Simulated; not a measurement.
# Cs3FeF6: candidate structures

Aim: relax 2 candidate structures of Cs3FeF6 by the same steps and rank them by energy.

Program: an electronic-structure code. Level of theory: DFT PBE, scalar-relativistic, plane waves, PAW. These are calculated values, not measurements.

### 1 Starting point

Symmetry: Fm-3m, No. 225, cubic system. The conventional cell has a = 9.459 Å, b = 9.459 Å, c = 9.459 Å, α = 90.00°, β = 90.00°, γ = 90.00°. Cs (site symmetry -43m) has 12 F at 3.37 Å as nearest neighbours. Around Cs (site symmetry m-3m) lie 6 F at 2.79 Å. Fe (site symmetry m-3m) is surrounded by 6 F at 1.94 Å. F (site symmetry 4mm) is surrounded by 1 Fe at 1.94 Å and 1 Cs at 2.79 Å.

Coordinates:

```
Cs Fe F
1.0
     0.00000    4.72943    4.72943
     4.72943    0.00000    4.72943
     4.72943    4.72943    0.00000
Cs Fe F
3 1 6
Direct
  0.25000 0.25000 0.25000
  0.75000 0.75000 0.75000
  0.50000 0.50000 0.50000
  0.00000 0.00000 0.00000
  0.79471 0.20529 0.20529
  0.20529 0.79471 0.79471
  0.20529 0.79471 0.20529
  0.79471 0.20529 0.79471
  0.20529 0.20529 0.79471
  0.79471 0.79471 0.20529
```

This is candidate A: structure listed in a database for this formula (Fm-3m, No. 225).

### 2 Quick check of gap, pressure and forces (candidate A)

Contents of input.yaml:

```yaml
crystal:
  lattice:
    - [0.0, 4.72943442, 4.72943442]
    - [4.72943442, 0.0, 4.72943442]
    - [4.72943442, 4.72943442, 0.0]
  atoms:
    - { symbol: Cs, position: [0.25, 0.25, 0.25] }
    - { symbol: Cs, position: [0.75, 0.75, 0.75] }
    - { symbol: Cs, position: [0.5, 0.5, 0.5] }
    - { symbol: Fe, position: [0.0, 0.0, 0.0], spin: 4.0 }
    - { symbol: F, position: [0.79471355, 0.20528645, 0.20528645] }
    - { symbol: F, position: [0.20528645, 0.79471355, 0.79471355] }
    - { symbol: F, position: [0.20528645, 0.79471355, 0.20528645] }
    - { symbol: F, position: [0.79471355, 0.20528645, 0.79471355] }
    - { symbol: F, position: [0.20528645, 0.20528645, 0.79471355] }
    - { symbol: F, position: [0.79471355, 0.79471355, 0.20528645] }
basis:
  ecutwfc: 420
kpoints:
  mp_grid: { grid: [4, 4, 4] }
hamiltonian:
  xc: pbe
scf:
  occupations: { method: gaussian, width: 0.1 }
  lower_state_search: "off"
output:
  forces: true
  stress: true
  eigenvalues: true
  populations: true
magnetization:
  spin_polarized: true
```

The run is started by

```sh
$ dft run input.yaml --threads 1 --pin off --max-ram 2560MiB --backend cpu --events-out ev --progress --plain --runs-dir out
```

The program printed, shortened:

```text
Warning: RAYON_NUM_THREADS=1 ignored (pool sized by the plan → 1); use --threads N
[...]
Pseudopotentials: kind: paw
Pseudopotential: Cs, paw, valence charge 9, recommended cutoff 420 eV (normal), Cs.paw
Pseudopotential: Fe, paw, valence charge 16, recommended cutoff 420 eV (normal), Fe.paw
Pseudopotential: F, paw, valence charge 7, recommended cutoff 420 eV (normal), F.paw
Functional definition: PBE
[...]
Crystal: 10 atoms, lattice volume = 211.572 Å³
Basis set: ecut = 420 eV, 4111 PW (Γ), exchange–correlation on 90×90×90 points (8 copies of the dense FFT grid, shifted against one another)
Bands: 55, of which v1, the nominal top of the filled ones, is band 43 counted from 1 (42 counted from 0)
Symmetry: 48 space group operations
[...]
  atom   7  F      0.00000000     0.31327534    -0.00000000
  atom   8  F      0.00000000    -0.31327534    -0.00000000
[...]
--- Stress (GPa, compression-positive) ---
        2.347321       0.000000       0.000000
       -0.000000       2.347321       0.000000
       -0.000000      -0.000000       2.347321
  P = ⅓ Tr σ = 2.3473 GPa (23.473 kbar)
--- Band table (eV; the first three rows and the last of 16) ---
[...]
--- Löwdin populations: 10 sites ---
  site symbol       q [e]    m [muB]
     0     Cs      8.1159     0.0020
     1     Cs      8.1159     0.0020
     2     Cs      8.1123     0.0095
     3     Fe     14.2839     4.0718
     4      F      7.6655     0.1469
     5      F      7.6655     0.1469
     6      F      7.6655     0.1469
     7      F      7.6655     0.1469
     8      F      7.6655     0.1469
     9      F      7.6655     0.1469
  spilling = 0.004457 (of n_electrons = 85.000000)
```

Run time: 25 s. Hardware: 1 thread of Arm Neoverse V1, shared host; peak memory 0.56 GiB.

Per atom:

| atom | moment in the atom's sphere (μB) | Löwdin electrons |
| --- | --- | --- |
| Cs1 | 0.00 | 8.12 |
| Cs2 | 0.00 | 8.12 |
| Cs3 | 0.01 | 8.11 |
| Fe4 | 3.91 | 14.28 |
| F5 | 0.11 | 7.67 |
| F6 | 0.11 | 7.67 |
| F7 | 0.11 | 7.67 |
| F8 | 0.11 | 7.67 |
| F9 | 0.11 | 7.67 |
| F10 | 0.11 | 7.67 |

The Löwdin counts miss 0.38 of the 85 electrons, which the atomic orbitals do not span, so they are no charges.

The probe gives pressure 2.3 GPa, largest force 0.31 eV/Å, gap on this mesh 1.51 eV. The gap decides the next run's mesh: 6×6×6 points and a smearing of 0.02 eV.

### 3 Relaxing cell and atoms (candidate A)

Contents of input.yaml:

```yaml
crystal:
  lattice:
    - [0.0, 4.72943442, 4.72943442]
    - [4.72943442, 0.0, 4.72943442]
    - [4.72943442, 4.72943442, 0.0]
  atoms:
    - { symbol: Cs, position: [0.25, 0.25, 0.25] }
    - { symbol: Cs, position: [0.75, 0.75, 0.75] }
    - { symbol: Cs, position: [0.5, 0.5, 0.5] }
    - { symbol: Fe, position: [0.0, 0.0, 0.0], spin: 4.3 }
    - { symbol: F, position: [0.79471355, 0.20528645, 0.20528645], spin: 0.12 }
    - { symbol: F, position: [0.20528645, 0.79471355, 0.79471355], spin: 0.12 }
    - { symbol: F, position: [0.20528645, 0.79471355, 0.20528645], spin: 0.12 }
    - { symbol: F, position: [0.79471355, 0.20528645, 0.79471355], spin: 0.12 }
    - { symbol: F, position: [0.20528645, 0.20528645, 0.79471355], spin: 0.12 }
    - { symbol: F, position: [0.79471355, 0.79471355, 0.20528645], spin: 0.12 }
basis:
  ecutwfc: 420
kpoints:
  mp_grid: { grid: [6, 6, 6] }
hamiltonian:
  xc: pbe
scf:
  occupations: { method: gaussian, width: 0.02 }
output:
  forces: true
  stress: true
  eigenvalues: true
  populations: true
magnetization:
  spin_polarized: true
relax:
  adjacent_minimum: "off"
  f_tol: 0.01
  max_steps: 80
  cell: { stress_tol: 0.05 }
```

The run is started by

```sh
$ dft run input.yaml --threads 1 --pin off --max-ram 2560MiB --backend cpu --events-out ev --progress --plain --runs-dir out
```

The program printed:

```text
Warning: where an SCF of this run starts from atoms to list the orders of its open shells, Fe (site 3, from 0) starts with 4.00 μB on its 3d shell, in the place of the 4.30 μB that the deck gives it: its open shells can hold no more by Hund's first rule. To start from spheres of the given moment, type scf.initial_density.shell_occupations: []
Warning: RAYON_NUM_THREADS=1 ignored (pool sized by the plan → 1); use --threads N
Engine: dft, aarch64-unknown-linux-gnu
[... 5 set-up lines as earlier in the session ...]
  parameter kappa = 0.804
  parameter beta = 0.06672455060314922
  exchange = pbe_x(kappa = kappa, mu = beta*pi^2/3)
  correlation = pbe_c(beta = beta)
Crystal: 10 atoms, lattice volume = 211.572 Å³
Basis set: ecut = 420 eV, 4111 PW (Γ), exchange–correlation on 90×90×90 points (8 copies of the dense FFT grid, shifted against one another)
Bands: 56, of which v1, the nominal top of the filled ones, is band 43 counted from 1 (42 counted from 0)
[... 1 set-up line as earlier in the session ...]
Space group: Fm-3m (ITA 225), of the structure as read, at distance tolerance 6.0e-5 Å
Magnetic group: BNS 225.116 (UNI 1618), of the structure as read, at distance tolerance 6.0e-5 Å
k-points: 16 of 216
Non-local potential: Cs, projectors of the file, l = 0: 3, l = 1: 2, l = 2: 2, l = 3: 2
Non-local potential: Fe, projectors of the file, l = 0: 3, l = 1: 2, l = 2: 3, l = 3: 1
Non-local potential: F, projectors of the file, l = 0: 2, l = 1: 2, l = 2: 1
PAW form: soft (Blöchl's): semilocal exchange-correlation on the pseudo side does not see the compensation charge
PAW one-centre angular grid: Cs, 194 points (default); XC on 64 Gauss nodes
PAW one-centre angular grid: Fe, 590 points (default); XC on 64 Gauss nodes
PAW one-centre angular grid: F, 110 points (default); XC on 64 Gauss nodes
Initial density: superposition of atomic densities (chi_scale 0.1, normalization cell, long waves kept (reshape's long-wave potential 0.02 eV rms))
Starting moments: Σ|m| = 5.02 μB on 7 of 10 sites
Initial wavefunctions: pseudopotential atomic-orbital guess
Functional: x = pbe(κ = 0.804, μ = 0.2195149727645171), c = pbe(β = 0.06672455060314922)
SCF iter   1: F=—  HF=-26365.483136 eV  |F-HF|=—  |Δ(HF+E_count)|=         —  Δρ=8.49e-2 (↑8.49e-2 ↓8.23e-2)  dr2=5.04e1  dr2_m=4.30e-1  M=4.976 μB ∫|m|=4.977 μB  β_m=0.30  ethr=3.10e-3  ⟨swp⟩=9.7  Hψ=8322  notcnv=0
Mixer restart at iter 1: flushing history
preconditioner: auto → Resta (q_TF=auto, 2.344 Å⁻¹)  ε∞=4.6  [insulator: Δε(μ)=0.044 eV  Ē_g=11.265 eV  σ=0.020 eV  W_gap=0.81  n_scr=58 (ndim 8)  ℏωp=21.5 eV  f_vac=0.000  D(μ)=1.89/eV (n_scr^D=8)  ε∞_Penn≈4.6]
spin=Collinear: Resta preconditioning applied to the charge; magnetization (m = ρ↑ − ρ↓) channel mixes plain (no charge-response kernel on spin).
SCF iter   2: F=—  HF=-26350.676475 eV  |F-HF|=—  |Δ(HF+E_count)|=    1.48e1  Δρ=2.87e-2 (↑2.87e-2 ↓2.45e-2)  dr2=8.01e0  dr2_m=3.88e-1  M=5.000 μB ∫|m|=5.014 μB  β_m=0.36  ethr=3.10e-3  ⟨swp⟩=3.9  Hψ=4672  notcnv=0  defer=190
SCF iter   3: F=—  HF=-26349.495984 eV  |F-HF|=—  |Δ(HF+E_count)|=    1.18e0  Δρ=1.54e-2 (↑1.45e-2 ↓1.54e-2)  dr2=1.95e0  dr2_m=1.99e-1  M=5.000 μB ∫|m|=5.028 μB  β_m=0.68  ethr=3.10e-3  ⟨swp⟩=3.0  Hψ=3149  notcnv=0  defer=193
SCF iter   4: F=—  HF=-26352.101094 eV  |F-HF|=—  |Δ(HF+E_count)|=    2.61e0  Δρ=1.02e-2 (↑4.89e-3 ↓1.02e-2)  dr2=4.31e-1  dr2_m=2.32e-2  M=5.000 μB ∫|m|=5.049 μB  β_m=0.61  ethr=2.29e-3  ⟨swp⟩=3.0  Hψ=3626  notcnv=0  defer=196
SCF iter   5: F=—  HF=-26352.068032 eV  |F-HF|=—  |Δ(HF+E_count)|=   3.31e-2  Δρ=3.29e-3 (↑2.27e-3 ↓3.29e-3)  dr2=4.29e-2  dr2_m=6.28e-3  M=5.000 μB ∫|m|=5.049 μB  β_m=0.81  ethr=5.07e-4  ⟨swp⟩=3.0  Hψ=3705  notcnv=0  defer=196
SCF iter   6: F=—  HF=-26352.068791 eV  |F-HF|=—  |Δ(HF+E_count)|=         —  Δρ=2.84e-3 (↑4.34e-4 ↓2.84e-3)  dr2=2.02e-2  dr2_m=3.60e-3  M=5.000 μB ∫|m|=5.047 μB  β_m=0.81  ethr=5.05e-5  ⟨swp⟩=3.4  Hψ=3584  notcnv=0  defer=196
Mixer restart at iter 6: flushing history
SCF iter   7: F=—  HF=-26352.076801 eV  |F-HF|=—  |Δ(HF+E_count)|=   8.01e-3  Δρ=1.40e-3 (↑1.40e-3 ↓4.87e-4)  dr2=3.00e-3  dr2_m=5.32e-4  M=5.000 μB ∫|m|=5.048 μB  β_m=0.75  ethr=2.38e-5  ⟨swp⟩=3.0  Hψ=3572  notcnv=0  defer=196
SCF iter   8: F=—  HF=-26352.074412 eV  |F-HF|=—  |Δ(HF+E_count)|=   2.39e-3  Δρ=7.69e-4 (↑2.80e-4 ↓7.69e-4)  dr2=2.29e-3  dr2_m=1.27e-4  M=5.000 μB ∫|m|=5.047 μB  β_m=0.71  ethr=3.52e-6  ⟨swp⟩=2.5  Hψ=3662  notcnv=0  defer=196
SCF iter   9: F=—  HF=-26352.074194 eV  |F-HF|=—  |Δ(HF+E_count)|=   2.18e-4  Δρ=1.64e-4 (↑1.14e-4 ↓1.64e-4)  dr2=1.42e-4  dr2_m=3.32e-6  M=5.000 μB ∫|m|=5.047 μB  β_m=0.67  ethr=2.69e-6  ⟨swp⟩=2.0  Hψ=2516  notcnv=0  defer=196
SCF iter  10: F=—  HF=-26352.074136 eV  |F-HF|=—  |Δ(HF+E_count)|=   5.75e-5  Δρ=3.01e-5 (↑2.82e-5 ↓3.01e-5)  dr2=5.74e-6  dr2_m=4.95e-7  M=5.000 μB ∫|m|=5.047 μB  β_m=0.77  ethr=1.67e-7  ⟨swp⟩=2.0  Hψ=3232  notcnv=0  defer=196
SCF iter  11: F=—  HF=-26352.074123 eV  |F-HF|=—  |Δ(HF+E_count)|=   1.36e-5  Δρ=2.05e-5 (↑1.23e-5 ↓2.05e-5)  dr2=2.89e-6  dr2_m=8.57e-8  M=5.000 μB ∫|m|=5.047 μB  β_m=0.89  ethr=6.75e-9  ⟨swp⟩=2.0  Hψ=2618  notcnv=0  defer=196
SCF iter  12: F=—  HF=-26352.074123 eV  |F-HF|=—  |Δ(HF+E_count)|=   4.46e-7  Δρ=4.46e-6 (↑3.31e-6 ↓4.46e-6)  dr2=1.78e-7  dr2_m=1.40e-9  M=5.000 μB ∫|m|=5.047 μB  β_m=0.94  ethr=3.40e-9  ⟨swp⟩=2.2  Hψ=2675  notcnv=0  defer=196
SCF iter  13: F=-26352.074123 eV  HF=-26352.074123 eV  |F-HF|=4.71e-9  |Δ(HF+E_count)|=   3.36e-8  Δρ=1.62e-6 (↑4.40e-7 ↓1.62e-6)  dr2=9.70e-9  dr2_m=1.14e-9  M=5.000 μB ∫|m|=5.047 μB  ethr=1.18e-10  ⟨swp⟩=11.2  Hψ=9519  notcnv=0
SCF 1 converged in 13 iterations: F = -26352.074123 eV  dr2 = 9.70e-9
relax step   1: F+E_penalty+E_count = -26352.07412314 eV  Δ(F+E_penalty+E_count) = +0.000e0 eV  max|allowed force component| = 3.132e-1 eV/Å  Δτ_max = 0.0000 Å  P = +2.346 GPa  Ω = 211.572 Å³  (13 SCF iters, dr2 threshold 1.00e-7 eV, accepted)
[... from here on, the SCF cycles and remarks between the steps are left out ...]
relax step   2: F+E_penalty+E_count = -26352.08328677 eV  Δ(F+E_penalty+E_count) = -9.164e-3 eV  max|allowed force component| = 3.400e-1 eV/Å  Δτ_max = 0.0290 Å  P = -0.079 GPa  Ω = 225.889 Å³  energy of the carried Pulay correction = -2.935e-2 eV  (7 SCF iters, dr2 threshold 1.00e-6 eV, accepted)
relax step   3: F+E_penalty+E_count = -26352.12175143 eV  Δ(F+E_penalty+E_count) = -3.846e-2 eV  max|allowed force component| = 5.549e-2 eV/Å  Δτ_max = 0.0312 Å  P = -0.141 GPa  Ω = 221.691 Å³  energy of the carried Pulay correction = -2.094e-2 eV  (8 SCF iters, dr2 threshold 1.00e-6 eV, accepted)
relax step   4: F+E_penalty+E_count = -26352.12279396 eV  Δ(F+E_penalty+E_count) = -1.043e-3 eV  max|allowed force component| = 2.919e-3 eV/Å  Δτ_max = 0.0028 Å  P = -0.013 GPa  Ω = 221.475 Å³  energy of the carried Pulay correction = -2.050e-2 eV  (7 SCF iters, dr2 threshold 1.92e-7 eV, accepted)
relax step   5: F+E_penalty+E_count = -26352.15085830 eV  Δ(F+E_penalty+E_count) = -2.806e-2 eV  max|allowed force component| = 3.807e-3 eV/Å  Δτ_max = 0.0000 Å  P = +0.238 GPa  Ω = 221.475 Å³  stress off target by 2.38e-1 GPa  SCF on the basis re-selected at this cell (its energy is not comparable with the rows above)  (10 SCF iters)
relax step   6: F+E_penalty+E_count = -26352.14928259 eV  Δ(F+E_penalty+E_count) = +1.576e-3 eV  max|allowed force component| = 8.492e-4 eV/Å  Δτ_max = 0.0027 Å  P = +0.050 GPa  Ω = 222.855 Å³  energy of the carried Pulay correction = -2.849e-3 eV  (7 SCF iters, dr2 threshold 1.41e-7 eV, accepted)
relax step   7: F+E_penalty+E_count = -26352.15213960 eV  Δ(F+E_penalty+E_count) = -2.857e-3 eV  max|allowed force component| = 9.133e-4 eV/Å  Δτ_max = 0.0000 Å  P = +0.061 GPa  Ω = 222.855 Å³  stress off target by 6.08e-2 GPa  SCF on the basis re-selected at this cell (its energy is not comparable with the rows above)  (8 SCF iters)
relax step   8: F+E_penalty+E_count = -26352.15129980 eV  Δ(F+E_penalty+E_count) = +8.398e-4 eV  max|allowed force component| = 1.459e-4 eV/Å  Δτ_max = 0.0009 Å  P = +0.001 GPa  Ω = 223.315 Å³  energy of the carried Pulay correction = -9.312e-4 eV  (7 SCF iters, dr2 threshold 9.23e-9 eV, accepted)
relax step   9: F+E_penalty+E_count = -26352.15264930 eV  Δ(F+E_penalty+E_count) = -1.350e-3 eV  max|allowed force component| = 1.728e-4 eV/Å  Δτ_max = 0.0000 Å  P = +0.004 GPa  Ω = 223.315 Å³  stress off target by 3.57e-3 GPa  SCF on the basis re-selected at this cell (its energy is not comparable with the rows above)  (7 SCF iters)
basis re-selected at this cell: Δ(F+E_penalty+E_count) = -1.350e-3 eV, ΔP = +0.002 GPa vs the last step (what re-selecting the basis moved, of the pressure what is left beyond the Pulay correction that the steps carried, after the strain that the cell walked since its last selection, with what the two solves' SCF thresholds leave and, on support functions, any second-order correction that the steps lacked; it is no measure of the basis error at this ecutwfc). This SCF's stress stands 3.57e-3 GPa from its target on what of the cell is left free (relax.cell.stress_tol is 5.00e-2 GPa) and its largest allowed force component is 1.73e-4 eV/Å (relax.f_tol is 1.00e-2 eV/Å): within both
SCF converged after 7 iterations
Magnetization: 5.0000 μB (45.0000 up, 40.0000 down)
Absolute magnetization: 5.0483 μB (∫|ρ↑−ρ↓|, with the PAW one-centre terms)
Spin contamination: 0.0031 ħ² per cell (⟨S²⟩ above its minimum at these occupations)
Per-site moments (μB) at R_I (Å): [(0.0008908354593270593, 1.4159636390751944), (0.0008908354593269427, 1.415963639075194), (0.010319975442854751, 1.172568969926181), (3.9289188423713592, 0.8137686719273115), (0.11172939112152105, 0.8137686719273126), (0.11172939112152093, 0.8137686719273115), (0.11172939112152112, 0.8137686719273126), (0.11172939112152087, 0.8137686719273115), (0.1117293911215211, 0.8137686719273126), (0.11172939112152101, 0.8137686719273118)]
Free energy (F): -26352.152649 eV
Harris-Foulkes:  -26352.152649 eV  (|F-HF|=1.09e-11)
Internal energy: -26352.152649 eV  (E = F + TS)
E sigma→0 (E₀):  -26352.152649 eV
Fermi energy:    4.594688 eV
--- Per-component energies (eV) ---
  E_band       = -785.293945
  E_kinetic    = 1998.091764
  E_local      = -9728.142175  (includes V_loc(G=0)·N_el)
  E_nonlocal   = 757.189551
  E_hartree    = 4042.134400
  E_xc         = -1118.601737
  E_vxc        = -1143.005677  (∫ρ·V_xc dr)
  E_paw        = -17768.490982  (= ΣΔE_a)
  E_vpaw       = -753.709658  (= ΣTr[D̂ρ^β])
  E_aug_tail   = 0.013522  (compensation charges beyond the density's cutoff)
  E_ewald      = -4534.346991
  E_smearing   = -0.000000  (= −TS)
  E_closure    = -0.000000  (closes the sum)
  Σ components = -26352.152649   (vs F -26352.152649, Δ=0.00e0)
--- Forces (eV/Å), atoms counted from 1 ---
  atom   1  Cs    -0.00000000    -0.00000000     0.00000000
  atom   2  Cs     0.00000000     0.00000000     0.00000000
  atom   3  Cs     0.00000000    -0.00000000    -0.00000000
  atom   4  Fe     0.00000000    -0.00000000    -0.00000000
  atom   5  F     -0.00017278     0.00000000     0.00000000
  atom   6  F      0.00017278    -0.00000000    -0.00000000
  atom   7  F     -0.00000000    -0.00017278    -0.00000000
  atom   8  F      0.00000000     0.00017278     0.00000000
  atom   9  F      0.00000000     0.00000000    -0.00017278
  atom  10  F      0.00000000    -0.00000000     0.00017278
  max |Σ_I F_I| component: 2.09e-18 eV/Å
--- Stress (GPa, compression-positive) ---
        0.003572      -0.000000      -0.000000
       -0.000000       0.003572      -0.000000
       -0.000000       0.000000       0.003572
  P = ⅓ Tr σ = 0.0036 GPa (0.036 kbar)
--- Band table (eV; the first three rows and the last of 32) ---
  k-point 0 ↑: bands = ["-86.4850", "-52.4511", "-52.4511", "-52.4511", "-17.9018", "-17.4840", "-17.4840", "-17.4840", "-17.4353", "-17.4353", "-16.2367", "-16.2363", "-15.4818", "-3.2959", "-3.2959", "-3.2959", "-3.2300", "-3.2300", "-3.2300", "-2.5122", "-2.5122", "-2.5122", "-1.3831", "-1.3831", "-0.9672", "-0.5507", "-0.5507", "-0.5507", "0.5930", "0.5930", "0.5930", "1.3753", "1.3753", "1.3753", "1.5079", "1.5079", "1.5079", "1.8095", "1.8095", "1.8095", "1.9571", "1.9571", "1.9571", "3.5244", "3.5244", "8.1319", "9.5715", "9.5715", "10.6016", "10.6016", "10.6016", "10.7267", "10.7267", "10.7267", "13.0100", "13.0100"]
[... 3 lines left out ...]
--- Relaxed structure (6 steps of the walk, 6 accepted, 3 SCFs on fresh bases) ---
  F+E_penalty+E_count = -26352.15264930 eV   max|allowed force component| = 1.728e-4 eV/Å   (the final SCF, on the basis selected at the relaxed cell)
  cell:  # Å, volume = 223.3147 Å³
    - [-5.788024400155505e-34, 4.815363980250893, 4.815363980250893]
    - [4.815363980250893, -2.531762747306826e-34, 4.815363980250893]
    - [4.815363980250893, 4.815363980250893, -6.369215041119491e-36]
  atoms:
    - { symbol: Cs, position: [0.25, 0.25, 0.25] }
    - { symbol: Cs, position: [0.7499999999999999, 0.7499999999999999, 0.7499999999999999] }
    - { symbol: Cs, position: [0.5, 0.5, 0.5] }
    - { symbol: Fe, position: [-2.3841545505243035e-19, 3.3703774026776627e-34, -1.8339650388648185e-20] }
    - { symbol: F, position: [0.79515852320858, 0.20484147679141995, 0.20484147679141995] }
    - { symbol: F, position: [0.20484147679141984, 0.7951585232085802, 0.7951585232085803] }
    - { symbol: F, position: [0.20484147679141995, 0.79515852320858, 0.20484147679141995] }
    - { symbol: F, position: [0.7951585232085802, 0.20484147679141984, 0.7951585232085803] }
    - { symbol: F, position: [0.20484147679141998, 0.20484147679141998, 0.79515852320858] }
    - { symbol: F, position: [0.7951585232085802, 0.7951585232085802, 0.20484147679141984] }
--- Löwdin populations: 10 sites ---
  site symbol       q [e]    m [muB]
     0     Cs      8.1161     0.0019
     1     Cs      8.1161     0.0019
     2     Cs      8.1131     0.0082
     3     Fe     14.2751     4.0861
     4      F      7.6674     0.1449
     5      F      7.6674     0.1449
     6      F      7.6674     0.1449
     7      F      7.6674     0.1449
     8      F      7.6674     0.1449
     9      F      7.6674     0.1449
  spilling = 0.004415 (of n_electrons = 85.000000)
```

It took 4.9 min on 1 thread of Arm Neoverse V1, shared host; peak memory 0.71 GiB.

Relaxation path:

| step | E - E(step 1) (eV/cell) | largest force component (eV/Å) | pressure (GPa) | volume (Å³) |
| --- | --- | --- | --- | --- |
| 1 | 0.0000 | 0.3132 | 2.35 | 211.57 |
| 2 | -0.0092 | 0.3400 | -0.08 | 225.89 |
| 3 | -0.0476 | 0.0555 | -0.14 | 221.69 |
| 4 | -0.0487 | 0.0029 | -0.01 | 221.47 |
| 5 | -0.0767 | 0.0038 | 0.24 | 221.47 |
| 6 | -0.0752 | 0.0008 | 0.05 | 222.86 |
| 7 | -0.0780 | 0.0009 | 0.06 | 222.86 |
| 8 | -0.0772 | 0.0001 | 0.00 | 223.31 |
| 9 | -0.0785 | 0.0002 | 0.00 | 223.31 |

Step 1 is the start. Steps 5, 7, 9 each repeat the geometry before them on a plane-wave basis chosen anew, so the energy can jump there without any move.

Lengths and angles in the start's conventional setting:

|  | before | after | change |
| --- | --- | --- | --- |
| a (Å) | 9.459 | 9.631 | +1.8 % |
| b (Å) | 9.459 | 9.631 | +1.8 % |
| c (Å) | 9.459 | 9.631 | +1.8 % |
| volume (Å³/atom) | 21.16 | 22.33 | +5.6 % |
| shortest distance (Å) | 1.942 | 1.973 | +1.6 % |
| space group (0.01 Å) | Fm-3m | Fm-3m | same |

Forces and stress were held to the start's 48 operations: a distortion of lower symmetry was not tested.

Site by site:

| atom | moment in the atom's sphere (μB) | Löwdin electrons |
| --- | --- | --- |
| Cs1 | 0.00 | 8.12 |
| Cs2 | 0.00 | 8.12 |
| Cs3 | 0.01 | 8.11 |
| Fe4 | 3.93 | 14.28 |
| F5 | 0.11 | 7.67 |
| F6 | 0.11 | 7.67 |
| F7 | 0.11 | 7.67 |
| F8 | 0.11 | 7.67 |
| F9 | 0.11 | 7.67 |
| F10 | 0.11 | 7.67 |

The Löwdin counts miss 0.38 of the 85 electrons, which the atomic orbitals do not span, so they are no charges.

(Part 1 of 3 ends here.)
